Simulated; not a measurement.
# CaGdAlO4 (I4mm): melt, quench and glass, part 2 of 4

What does a liquid and a glass of the formula of CaGdAlO4 (I4mm) look like? Random packing, a short run at 2805 K, a quench and a relaxation.

DFT PBEsol, scalar-relativistic, plane waves, PAW. Earlier steps stand in the parts before.

### Step 8. Positions and forces

Extended XYZ, with forces in eV/Å:

```xyz
14
Lattice="5.772 0.000 0.000 0.000 5.772 0.000 0.000 0.000 5.772" Properties=species:S:1:pos:R:3:forces:R:3 pbc="T T T" time_fs=68.0 T=2289 dE=2.2371
Al    4.000    3.818    1.946    0.024   -3.028    2.356
Al    3.307    2.327    4.688   -0.161    0.696   -2.136
Ca    2.318    1.367    1.336   -0.790    0.295   -0.866
Ca    4.938    5.211    0.195    3.373   -0.520   -0.502
Gd    5.404    0.346    3.206   -0.854    3.274    2.919
Gd    2.344   -0.388    3.994    0.049   -2.730   -0.248
O     3.661    0.631    5.170   -0.380    4.025   -1.919
O     2.995    5.300    1.918    0.397   -2.080    0.796
O     4.077    3.545    3.757    1.200    2.460   -2.103
O     1.026    6.212   -0.496   -1.708   -0.041    0.675
O     3.583    3.467    0.204   -1.382   -1.334    2.972
O     4.364    1.458    2.032    1.366    3.054   -1.066
O    -0.054    4.620    2.035   -0.077   -3.111   -1.356
O     2.086    2.065    3.378   -1.058   -0.960    0.479
14
Lattice="5.772 0.000 0.000 0.000 5.772 0.000 0.000 0.000 5.772" Properties=species:S:1:pos:R:3:forces:R:3 pbc="T T T" time_fs=138.0 T=2021 dE=1.7639
Al    4.420    4.015    2.314    0.486   -4.115    1.212
Al    3.359    2.563    4.372   -0.501   -0.444   -3.218
Ca    1.909    1.835    0.902   -0.986   -1.071    2.954
Ca    4.782    4.875   -0.013    0.609    1.042    1.434
Gd    5.497    0.557    3.216    0.085    3.334   -1.629
Gd    2.247   -0.164    3.967   -4.376    1.088   -2.742
O     3.925    0.843    4.485   -0.571    2.601    3.313
O     3.308    5.191    1.865    0.452    2.504   -1.996
O     3.748    4.420    3.984    4.758   -6.553   -0.106
O     0.637    6.350   -0.438    0.746   -0.790   -0.026
O     3.288    3.097    0.241    0.579    0.640   -1.434
O     4.526    2.232    2.330   -0.292    1.104    1.229
O     0.396    4.410    2.220   -1.686    1.101   -0.031
O     1.851    2.013    3.255    0.696   -0.440    1.040
14
Lattice="5.772 0.000 0.000 0.000 5.772 0.000 0.000 0.000 5.772" Properties=species:S:1:pos:R:3:forces:R:3 pbc="T T T" time_fs=206.0 T=3387 dE=0.1742
Al    4.555    3.831    2.203   -0.016   10.130    3.263
Al    3.106    2.861    4.624   -2.286   -5.434   -0.983
Ca    1.680    1.732    0.957    0.604   -0.103    1.051
Ca    5.093    4.768   -0.124   -0.076    1.263    0.456
Gd    5.348    0.992    3.111    0.098   -0.827    2.295
Gd    2.261   -0.082    3.950    2.787   -1.256   -2.380
O     3.841    1.122    5.044    0.221    1.320   -1.354
O     4.049    5.646    1.943   -0.207   -2.620   -1.058
O     4.007    3.949    3.787    1.282    1.076    1.509
O     0.865    6.012   -0.522   -2.134    1.585    1.779
O     2.387    3.607    0.162    0.002    0.362    0.249
O     4.721    2.397    1.763    1.887   -5.213   -4.157
O     0.852    4.789    2.508   -2.148    0.449   -0.113
O     1.863    2.120    3.444   -0.013   -0.732   -0.558
14
Lattice="5.772 0.000 0.000 0.000 5.772 0.000 0.000 0.000 5.772" Properties=species:S:1:pos:R:3:forces:R:3 pbc="T T T" time_fs=274.0 T=2771 dE=-2.5223
Al    5.072    4.147    2.571   -2.425   -1.948    2.411
Al    2.892    2.841    4.393    0.638   -3.221   -0.648
Ca    1.960    1.784    1.029   -0.208    0.173   -0.987
Ca    5.373    4.825    0.413    0.583    0.859   -5.573
Gd    5.224    1.189    3.180    1.489    0.633    2.287
Gd    2.349   -0.273    4.000   -0.843    1.825   -0.124
O     3.583    1.254    5.213   -0.281    1.393   -2.184
O     3.660    5.006    1.795    1.156    0.841    1.543
O     4.330    3.979    4.197    0.195   -0.721   -0.765
O     0.876    6.652   -0.619   -1.605   -2.038   -1.248
O     1.763    3.817   -0.657   -0.872    0.765    2.427
O     5.278    2.617    1.666   -0.140    1.725    0.437
O     0.528    5.333    2.235    0.981    0.324    2.176
O     1.802    2.277    3.088    1.332   -0.610    0.248
14
Lattice="5.772 0.000 0.000 0.000 5.772 0.000 0.000 0.000 5.772" Properties=species:S:1:pos:R:3:forces:R:3 pbc="T T T" time_fs=342.0 T=3984 dE=-2.3714
Al    4.754    4.126    2.463    1.496   -1.606    1.627
Al    2.678    2.772    3.906    0.587    6.437    2.286
Ca    2.023    2.139    0.747   -0.196    0.096   -0.341
Ca    5.472    4.813    0.099    1.031   -0.765   -0.790
Gd    5.470    1.212    3.372   -0.775    1.328   -0.128
Gd    2.375   -0.069    3.886   -1.376   -2.327    1.013
O     3.350    1.648    4.781    2.709   -5.596    2.391
O     3.585    5.421    2.199    1.793    0.087   -1.905
O     4.231    3.703    4.074    0.062    1.506   -0.439
O     0.766    6.562   -0.352   -0.421   -0.411   -1.755
O     1.595    3.810   -0.849    0.693    0.172    1.088
O     5.019    2.403    1.657   -1.242    3.266    0.255
O     0.592    4.984    2.629   -2.121    0.983   -0.598
O     1.634    2.288    2.837   -2.240   -3.169   -2.707
14
Lattice="5.772 0.000 0.000 0.000 5.772 0.000 0.000 0.000 5.772" Properties=species:S:1:pos:R:3:forces:R:3 pbc="T T T" time_fs=412.0 T=2754 dE=-2.6301
Al    4.508    4.463    2.167   -1.255   -1.113    0.407
Al    2.863    2.897    4.169    1.523   -0.994   -1.345
Ca    1.759    2.133    0.770    0.890   -1.175    0.680
Ca    5.676    4.661   -0.250   -0.595   -0.854    0.565
Gd    5.299    1.331    2.990   -2.335    2.978   -0.412
Gd    2.152    0.006    3.677    1.025   -0.252    0.843
O     3.692    1.275    4.647   -4.372    2.777   -1.124
O     3.198    5.941    1.837    2.188   -1.464    0.507
O     4.199    4.176    3.939   -0.925   -0.974   -2.172
O     0.130    6.634   -0.897    4.404   -0.459    0.711
O     2.011    3.918   -0.557   -1.692    0.287    0.815
O     4.561    2.873    1.236    0.574    2.704    1.332
O     0.308    5.293    2.218   -0.386   -0.691   -0.924
O     1.546    2.503    2.941    0.957   -0.771    0.117
14
Lattice="5.772 0.000 0.000 0.000 5.772 0.000 0.000 0.000 5.772" Properties=species:S:1:pos:R:3:forces:R:3 pbc="T T T" time_fs=480.0 T=2415 dE=-2.2664
Al    4.656    4.548    2.047   -1.183    3.300    1.819
Al    2.940    2.753    4.098   -6.361    5.009   -3.379
Ca    2.379    2.327    0.830    0.952   -1.355   -0.381
Ca    5.713    4.277   -0.287    0.333    1.170   -1.723
Gd    5.099    1.749    2.870    1.171   -2.262   -2.375
Gd    2.053   -0.007    3.550   -0.558    0.228   -1.835
O     3.255    1.344    4.630    1.889   -4.774    3.251
O     3.574    6.118    1.860    0.244   -1.711    1.419
O     4.261    3.650    3.786    3.551    3.292   -3.061
O     0.071    6.417   -1.501    1.644   -2.194    2.080
O     2.038    4.033   -0.939   -1.228   -1.535    1.811
O     4.483    3.139    1.107   -0.350    0.175   -0.416
O     0.291    5.455    1.509    0.490   -1.227    1.389
O     1.763    2.126    2.731   -0.595    1.885    1.399
```

### Step 9. The quench, with velocities drawn anew

Contents of input.yaml:

```yaml
crystal:
  lattice:
    - [5.7718324461, 0.0, 0.0]
    - [0.0, 5.7718324461, 0.0]
    - [0.0, 0.0, 5.7718324461]
  atoms:
    - { symbol: Al, position: [0.806702521, 0.787905501, 0.3546127713] }
    - { symbol: Al, position: [0.5092844429, 0.4769012114, 0.7100102218] }
    - { symbol: Ca, position: [0.4121193394, 0.4030831739, 0.1437520601] }
    - { symbol: Ca, position: [0.9898347939, 0.741019992, 0.9501936699] }
    - { symbol: Gd, position: [0.8834499059, 0.3030571212, 0.4971985169], spin: 7.45 }
    - { symbol: Gd, position: [0.3557572299, 0.9988522321, 0.6150154292], spin: 7.45 }
    - { symbol: O, position: [0.5639666501, 0.2328907986, 0.8021666637] }
    - { symbol: O, position: [0.6191559336, 0.0600571431, 0.3222641929] }
    - { symbol: O, position: [0.7381901302, 0.6324399419, 0.6559955304] }
    - { symbol: O, position: [0.0122595296, 0.1117233752, 0.7400017247] }
    - { symbol: O, position: [0.3531695938, 0.6987657796, 0.8373724919] }
    - { symbol: O, position: [0.7767517675, 0.5438031298, 0.1918101986] }
    - { symbol: O, position: [0.0504750152, 0.9451214829, 0.2614429802] }
    - { symbol: O, position: [0.3055307185, 0.3683174605, 0.4732033165] }
basis:
  ecutwfc: 420
kpoints:
  mp_grid: { grid: [1, 1, 1] }
hamiltonian:
  xc: pbesol
scf:
  occupations: { method: gaussian, width: 0.1 }
  lower_state_search: "off"
  convergence: { dr2_threshold: 1.0e-06 }
output:
  forces: true
  stress: true
  eigenvalues: true
  populations: true
magnetization:
  spin_polarized: true
md:
  timestep: 2.0
  n_steps: 240
  ensemble: nvt_langevin
  friction: 0.04
  temperature: 2805
  initial_velocities: maxwell_boltzmann
  seed: 120106
  temperature_schedule: [{ n_steps: 240, end_temperature: 300 }]
```

Started as:

```
dft run input.yaml --threads 8 --pin off --max-ram 14336MiB --backend cpu --events-out ev --progress --plain --runs-dir out
```

Standard output, cut to the lines that bear on the results:

```text
Warning: md: disabling space-group detection — thermal motion breaks the input geometry's symmetry, so no spatial operation reduces the k-mesh or symmetrises the density; time reversal is kept, so that k and −k are solved as one point where they differ and the mesh holds both, and exact [...]
Warning: scf.convergence.dr2_threshold = 1e-6 eV is looser than this run's default, which is 1e-7 eV or tighter. The error in the forces grows as the threshold's square root, so leave the key out unless less accurate forces are enough
Warning: output.stress: scf.convergence.dr2_threshold = 1e-6 eV is looser than the 1.4e-9 eV advised for a printed stress (1e-10 eV for each atom of the cell: 14). What an SCF threshold leaves in a stress goes as its square root, and in the free energy as the threshold itself, and one [...]
Warning: RAYON_NUM_THREADS=8 ignored (pool sized by the plan → 8); use --threads N
[...]
md step     0: t =     0.00 fs  T =  2604.6 K (target 2805.0 K)  F+E_penalty+E_count = -27595.61289128 eV  E_kin = 4.713466 eV  P_inst = 18.0241 GPa  (17 SCF iters)
[...]
md step     8: t =    16.00 fs  T =  3070.4 K (target 2726.7 K)  F+E_penalty+E_count = -27595.45927135 eV  E_kin = 5.556259 eV  P_inst = 16.6579 GPa  (8 SCF iters)
[...]
md step    16: t =    32.00 fs  T =  2956.2 K (target 2643.2 K)  F+E_penalty+E_count = -27595.07994180 eV  E_kin = 5.349734 eV  P_inst = 14.8415 GPa  (9 SCF iters)
[...]
md step    24: t =    48.00 fs  T =  2156.6 K (target 2559.7 K)  F+E_penalty+E_count = -27594.66462268 eV  E_kin = 3.902708 eV  P_inst = 16.5827 GPa  (8 SCF iters)
[...]
md step    31: t =    62.00 fs  T =  2067.9 K (target 2486.7 K)  F+E_penalty+E_count = -27594.16977669 eV  E_kin = 3.742139 eV  P_inst = 18.8841 GPa  (8 SCF iters)
md step    32: t =    64.00 fs  T =  2059.6 K (target 2476.2 K)  F+E_penalty+E_count = -27594.40123338 eV  E_kin = 3.727073 eV  P_inst = 18.2844 GPa  (8 SCF iters)
```

### Step 10. The output, continued: quench, thermostat set-point from 2805 to 300 K

Output, continued, cut to the lines that bear on the results:

```text
md step    33: t =    66.00 fs  T =  2294.7 K (target 2465.8 K)  F+E_penalty+E_count = -27594.65009929 eV  E_kin = 4.152544 eV  P_inst = 17.8610 GPa  (8 SCF iters)
[...]
md step    62: t =   124.00 fs  T =  2019.2 K (target 2163.1 K)  F+E_penalty+E_count = -27593.20667985 eV  E_kin = 3.654084 eV  P_inst = 18.0872 GPa  (8 SCF iters)
[...]
md step   120: t =   240.00 fs  T =  1192.3 K (target 1557.7 K)  F+E_penalty+E_count = -27595.73718951 eV  E_kin = 2.157710 eV  P_inst = 7.7126 GPa  (7 SCF iters)
[...]
md step   149: t =   298.00 fs  T =  1002.9 K (target 1255.0 K)  F+E_penalty+E_count = -27597.13562986 eV  E_kin = 1.814976 eV  P_inst = 9.1311 GPa  (7 SCF iters)
md step   150: t =   300.00 fs  T =  1283.3 K (target 1244.6 K)  F+E_penalty+E_count = -27597.03131776 eV  E_kin = 2.322263 eV  P_inst = 9.7920 GPa  (7 SCF iters)
```

### Step 11. The output, continued: quench, thermostat set-point from 2805 to 300 K

The log, continued, cut to the lines that bear on the results:

```text
md step   151: t =   302.00 fs  T =  1245.2 K (target 1234.2 K)  F+E_penalty+E_count = -27596.97052942 eV  E_kin = 2.253309 eV  P_inst = 10.0557 GPa  (8 SCF iters)
[...]
md step   173: t =   346.00 fs  T =  1216.0 K (target 1004.5 K)  F+E_penalty+E_count = -27598.29977529 eV  E_kin = 2.200548 eV  P_inst = 4.0318 GPa  (7 SCF iters)
[...]
     1     Al      1.8592     0.0029
     2     Ca      8.2048     0.0002
     3     Ca      8.1715    -0.0002
     4     Gd     17.0644     6.9398
     5     Gd     17.2274     6.9511
     6      O      6.7665     0.0182
     7      O      6.8233     0.0142
     8      O      6.8041     0.0069
     9      O      6.8129     0.0298
    10      O      6.9319    -0.0000
    11      O      6.9495     0.0008
    12      O      6.7692     0.0114
    13      O      6.8418     0.0143
  spilling = 0.008384 (of n_electrons = 110.000000)
```

It took 2 min on 8 threads of Intel Xeon 6975P-C (Granite Rapids), shared host; peak memory 0.5 GiB.

### Step 12. Frames and traces

One step in 18; energies are changes from step 0; msd is the mean square displacement from the start, the centre of mass held:

```csv
time (fs),T (K),potential energy change (meV/atom),pressure (GPa),msd O (Å²),msd Ca (Å²),msd Al (Å²),msd Gd (Å²)
0.0,2605,0.0,18.0,0.000,0.000,0.000,0.000
36.0,2794,53.6,15.0,0.202,0.036,0.226,0.016
72.0,2261,50.0,16.5,0.273,0.117,0.240,0.030
108.0,3526,-3.0,14.1,0.408,0.114,0.180,0.023
144.0,2400,174.7,22.3,0.551,0.349,0.284,0.024
180.0,1651,9.0,8.3,0.478,0.359,0.331,0.024
216.0,1965,-69.6,5.2,0.461,0.415,0.414,0.030
252.0,1567,-103.6,5.5,0.450,0.495,0.264,0.040
288.0,1475,-135.2,7.0,0.359,0.420,0.368,0.077
324.0,1297,-192.2,5.8,0.447,0.426,0.389,0.082
360.0,1316,-208.3,5.5,0.428,0.402,0.393,0.044
396.0,806,-235.3,6.9,0.332,0.259,0.184,0.021
432.0,450,-251.1,6.2,0.313,0.207,0.156,0.025
468.0,372,-268.5,5.7,0.283,0.231,0.124,0.026
480.0,472,-279.8,4.8,0.268,0.246,0.129,0.027
```

time (fs), T (K) and a bar:
```
      0.0       2605 ######################
     20.0       3374 ##############################
     42.0       1738 #############
     62.0       2068 #################
     84.0       1984 ################
    104.0       2965 ##########################
    126.0       2040 #################
    146.0       2262 ###################
    166.0       2656 #######################
    188.0       1598 ############
    208.0       2112 #################
    230.0       2066 #################
    250.0       1850 ###############
    272.0       1310 #########
    292.0       1612 ############
    314.0       1279 #########
    334.0       1063 #######
    354.0        770 ####
    376.0        717 ###
    396.0        806 ####
    418.0        570 ##
    438.0        403 
    460.0        499 #
    480.0        472 #
```

Pair distribution over the second half of the run:

```csv
r (Å),g O–O,g Al–O,g Ca–O
0.68,0.00,0.00,0.00
0.84,0.00,0.00,0.00
1.00,0.00,0.00,0.00
1.16,0.00,0.00,0.00
1.32,0.00,0.00,0.00
1.48,0.00,0.02,0.00
1.64,0.00,5.56,0.00
1.80,0.00,7.25,0.00
1.96,0.00,1.50,0.24
2.12,0.00,0.46,1.99
2.28,0.00,0.25,3.08
2.44,0.21,0.34,2.79
2.60,1.16,0.45,1.66
2.76,2.21,0.28,1.07
```

First peaks of g(r) that rise above 1 (not always the tallest), and, where a minimum follows, the mean number of second-named atoms round a first-named one up to the next minimum:

```csv
pair,peak (Å),height,minimum (Å),neighbours
Al–O,1.72,9.3,2.28,3.9
Ca–O,2.28,3.1,-,-
```

### Step 13. Positions and forces

Extended XYZ, with forces in eV/Å:

```xyz
14
Lattice="5.772 0.000 0.000 0.000 5.772 0.000 0.000 0.000 5.772" Properties=species:S:1:pos:R:3:forces:R:3 pbc="T T T" time_fs=68.0 T=2686 dE=0.7175
Al    4.627    4.832    2.447    3.155   -2.363   -0.544
Al    2.580    3.002    3.896    1.503   -6.237    0.349
Ca    2.669    2.200    0.860   -1.242   -1.227   -1.369
Ca    5.604    4.244    5.578    0.360   -0.048    0.034
Gd    4.979    1.704    2.789    0.033   -0.360    0.320
Gd    1.772    5.478    3.528    1.395    2.817   -0.170
O     3.395    1.334    4.583   -2.751    1.853   -1.228
O     3.588    0.182    1.869   -2.964    2.481   -0.240
O     4.165    3.567    3.443   -1.941    0.382    1.804
O    -0.357   -0.067    4.027    0.802    0.556    0.412
O     2.215    3.992    5.110   -2.473    1.916    2.398
O     4.338    3.257    1.060    1.041    0.121    1.197
O     0.493    5.092    1.891    0.317    0.301   -2.267
O     1.057    2.626    3.098    2.765   -0.192   -0.697
14
Lattice="5.772 0.000 0.000 0.000 5.772 0.000 0.000 0.000 5.772" Properties=species:S:1:pos:R:3:forces:R:3 pbc="T T T" time_fs=138.0 T=2594 dE=2.4821
Al    4.769    4.511    2.210   -0.899   -1.039    0.943
Al    2.294    2.813    3.627   -2.256   -1.532    0.936
Ca    1.991    1.996    0.872   -0.175    0.409   -2.322
Ca    6.094    4.572    5.556   -2.218   -0.977    2.723
Gd    4.882    1.587    2.801    0.887    0.750    1.416
Gd    1.941    5.517    3.376   -1.192    1.498   -0.030
O     2.704    1.472    4.564    1.737   -4.700   -1.828
O     3.320    0.717    1.866   -1.949   -2.214    0.161
O     3.386    3.986    3.195    2.851   -0.036   -1.038
O    -0.243    0.128    4.249   -0.119    1.080   -2.338
O     1.805    3.346    5.066   -0.677    4.685    3.451
O     4.732    3.317    1.027   -0.972   -1.112   -0.872
O     0.231    5.525    1.750    2.276    2.863   -0.340
O     0.659    3.027    2.887    2.707    0.324   -0.863
14
Lattice="5.772 0.000 0.000 0.000 5.772 0.000 0.000 0.000 5.772" Properties=species:S:1:pos:R:3:forces:R:3 pbc="T T T" time_fs=206.0 T=2324 dE=-0.9885
Al    5.000    4.396    2.190   -3.291   -2.350    0.157
Al    2.143    2.845    3.874    0.081    0.522   -0.485
Ca    2.068    1.612    0.426   -0.424   -0.387    2.011
Ca    5.271    4.709    5.527   -1.302    0.372   -2.267
Gd    4.843    1.593    2.713   -1.779   -0.791   -0.432
Gd    1.791    5.400    3.385    1.205    1.338   -1.335
O     2.893    1.338    4.304    0.572    0.858   -1.773
O     3.393    0.174    1.519    0.221    0.375    1.610
O     3.602    3.990    3.496    1.339   -0.661   -0.487
O     0.227    0.799    4.375    0.514   -0.605   -0.298
O     1.422    3.841    5.084    1.050   -0.081    0.360
O     4.439    3.052    0.905    0.843    1.174    2.332
O     0.275    5.671    1.593    0.460   -0.108    1.563
O     0.696    3.163    2.789    0.509    0.343   -0.955
14
Lattice="5.772 0.000 0.000 0.000 5.772 0.000 0.000 0.000 5.772" Properties=species:S:1:pos:R:3:forces:R:3 pbc="T T T" time_fs=274.0 T=1548 dE=-1.6687
Al    4.647    4.638    1.845   -0.657   -1.039    0.423
Al    1.944    2.596    3.796    0.209   -0.385   -2.242
Ca    1.868    1.792    0.596    0.187   -0.620   -0.409
Ca    4.926    4.671    5.074    0.794    0.099   -0.291
Gd    4.969    1.573    2.645   -0.827    2.246   -0.263
Gd    1.976    5.318    3.266   -1.875    0.675   -0.792
O     3.051    1.214    3.994   -0.549    2.097    0.499
O     3.570    0.260    1.480    0.028   -0.990    0.137
O     3.608    3.958    3.266    2.393   -0.554    0.443
O     0.259    0.893    4.404    1.244   -0.096   -0.465
O     1.445    3.743    4.961   -0.124    0.043   -0.420
O     4.484    3.168    0.891    0.293    1.131   -0.177
O     0.479    5.831    1.633   -1.757   -1.817    0.417
O     1.114    2.969    2.180    0.642   -0.790    3.141
14
Lattice="5.772 0.000 0.000 0.000 5.772 0.000 0.000 0.000 5.772" Properties=species:S:1:pos:R:3:forces:R:3 pbc="T T T" time_fs=342.0 T=1160 dE=-2.6977
Al    4.359    4.545    1.796   -0.235   -0.074   -0.335
Al    1.795    2.470    3.749    1.122    0.264   -1.533
Ca    1.748    1.565    0.455    1.187    0.761    0.864
Ca    5.295    4.618    5.156   -0.199   -0.565   -0.327
Gd    5.029    1.578    2.569   -2.562    2.607   -0.286
Gd    2.034    5.319    3.239    0.131   -0.433   -0.935
O     3.193    1.473    3.815    0.383   -1.175    0.309
O     3.206    0.149    1.319    1.416   -1.362    0.920
O     3.891    4.053    3.386    1.194    1.031    0.442
O     0.763    1.041    4.274   -1.512   -0.228   -0.214
O     1.517    3.671    4.926   -0.490    0.938   -0.477
O     4.360    3.048    0.857    1.169    1.080    0.109
O     0.151    5.692    1.634   -0.571   -1.750   -0.183
O     1.361    2.986    2.127   -1.034   -1.092    1.647
14
Lattice="5.772 0.000 0.000 0.000 5.772 0.000 0.000 0.000 5.772" Properties=species:S:1:pos:R:3:forces:R:3 pbc="T T T" time_fs=412.0 T=586 dE=-3.6871
Al    4.304    4.630    1.776   -0.080   -1.487    0.311
Al    2.182    2.753    3.658    0.751    0.224   -0.611
Ca    2.116    1.765    0.361   -0.240    0.518   -0.352
Ca    5.216    4.602    4.930    0.204   -0.193    0.433
Gd    4.924    1.681    2.474    0.446    1.359    1.721
Gd    1.906    5.504    3.147   -0.749    1.039    1.479
O     3.202    1.426    4.047   -0.284   -0.774   -0.174
O     3.380    0.340    1.443   -0.790   -1.392   -0.004
O     3.760    3.886    3.311   -0.552    0.789   -0.179
O     0.459    0.883    4.408    0.745   -0.326   -0.328
O     1.537    3.777    4.888   -0.202    0.429   -0.841
O     4.374    3.098    0.879    0.124    1.749   -0.946
O    -0.022    5.554    2.017    1.073   -1.624   -0.841
O     1.320    2.680    2.180   -0.445   -0.309    0.331
14
Lattice="5.772 0.000 0.000 0.000 5.772 0.000 0.000 0.000 5.772" Properties=species:S:1:pos:R:3:forces:R:3 pbc="T T T" time_fs=480.0 T=472 dE=-3.9171
Al    4.245    4.634    1.677   -0.732   -0.345    1.359
Al    2.254    2.653    3.541    0.929    0.780    0.715
Ca    2.024    1.822    0.266    0.317   -0.133    0.155
Ca    5.283    4.690    5.017   -0.358   -0.063   -0.486
Gd    4.962    1.741    2.494   -0.783   -0.503    0.303
Gd    1.834    5.523    3.115    0.014    0.189    0.429
O     3.298    1.251    4.013   -1.346    1.279    0.024
O     3.313    0.337    1.445   -0.963   -0.420   -0.366
O     3.798    3.799    3.201   -1.011    0.339   -0.141
O     0.527    0.985    4.319    0.259   -0.461    0.177
O     1.473    3.807    4.682    0.745   -0.673   -0.946
O     4.312    3.281    0.649    0.239   -0.602   -0.234
O    -0.053    5.482    1.840    1.535    0.040   -0.130
O     1.208    2.418    2.212    1.157    0.571   -0.858
```

(Continued in part 3 of 4.)
